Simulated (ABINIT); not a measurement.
A run of ABINIT 10.8.3 (patched build) is set up as follows.

run.abi

```
# Pseudopotentials
pp_dirpath "./"
pseudos "Sb.hgh, Ag_sc.hgh, Se.hgh, S.hgh"

# Structure
acell 7.4697421243 7.470293881 10.9352984843
rprim
     0.9998476268     0.0031499053     0.0171697791
     0.0031496726     0.9999908223     0.0029042961
     0.0171532679     0.0029016484     0.9998486615
ntypat 4
znucl 51 47 34 16
natom 4
typat 1 2 3 4
xred
     0.5000000000     0.5000000000     0.5000000000
     0.0000000000     0.0000000000     0.0000000000
     0.5000000000     0.5000000000     0.0000000000
     0.0000000000     0.0000000000     0.5000000000
chkprim 0
chksymtnons 0
tolsym 1.0e-6

# Plane-wave basis
ecut 38.0

# k points
kptopt 1
ngkpt 5 5 4
nshiftk 1
shiftk 0.0 0.0 0.0

# Exchange and correlation
ixc 2

# Bands and occupations
nband 18
occopt 3
tsmear 0.05 eV

# SCF cycle
nstep 100
tolvrs 1.0e-10

# Output
iomode 3
prtwf 0
prtden 0
prteig 0
prtebands 0
enunit 1
prtvol 2
```

Potentials or basis: HGH LDA semicore.

The run is started by

```console
$ abinit run.abi > log 2>&1
```

(1) What does it give for the band gap on the k mesh?

Results:

(1) none (metal or under the smearing width).

Caveat: HGH potentials are hard and often keep d shells in the core, so these values are rough.

Run time: the LDA-PZ single point behind this (4 atoms in its input) took 3.1 min of wall time on one thread of Intel Xeon 6975P-C (Granite Rapids). The host was shared with other jobs.
